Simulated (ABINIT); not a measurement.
BaPm:

```
Pm Ba
1.0
     3.96751    0.00000    0.00000
    -1.98376    3.43597    0.00000
     0.00000    0.00000    6.52262
Pm Ba
1 1
Direct
  0.66667 0.33333 0.00000
  0.00000 0.00000 0.50000
```

The cell comes from a database or a generator and needn't be the stable form of this composition.

Base run:

* Program: ABINIT 10.8.3 (patched build)
* Functional: PBE
* Potentials or basis: JTH PAW PBE v2.0
* Cutoff: 544 eV
* k mesh: 8 × 8 × 4
* Occupations: fermi-dirac, width 0.05 eV
* Spin: collinear spin, ferromagnetic start
* Starting moments: [7.0, 0.0] μB

Its results: band gap on the k mesh none (metal or under the smearing width); pressure 1.0 GPa; net moment 5.36 μB per cell; site moments Pm +4.67; Ba +0.01 μB.

**Question.** The run is repeated on the same cell with these changes: moments at the start from [7.0, 0.0] to [4.0, 0.0]. What comes out?

**Answer.** Band gap on the k mesh none (metal or under the smearing width); pressure 1.1 GPa; net moment 5.25 μB per cell; site moments Pm +4.65; Ba +0.00 μB.

Caveats: this set's barium file shifts pressures by 1.5 GPa and gaps by 0.1 eV against other sets; the magnetic or orbital state may not be the lowest; spin-orbit coupling is left out, which moves the levels of the heavy elements; without U or exact exchange the f levels are misplaced, which can close gaps and shift moments and volumes.

Run times: of two timed runs behind this (PBE single point; inputs of 2 atoms), the shorter took 4.8 min of wall time and the longer 5.2 min, on one thread of Arm Neoverse V2. The hosts were shared with other jobs.
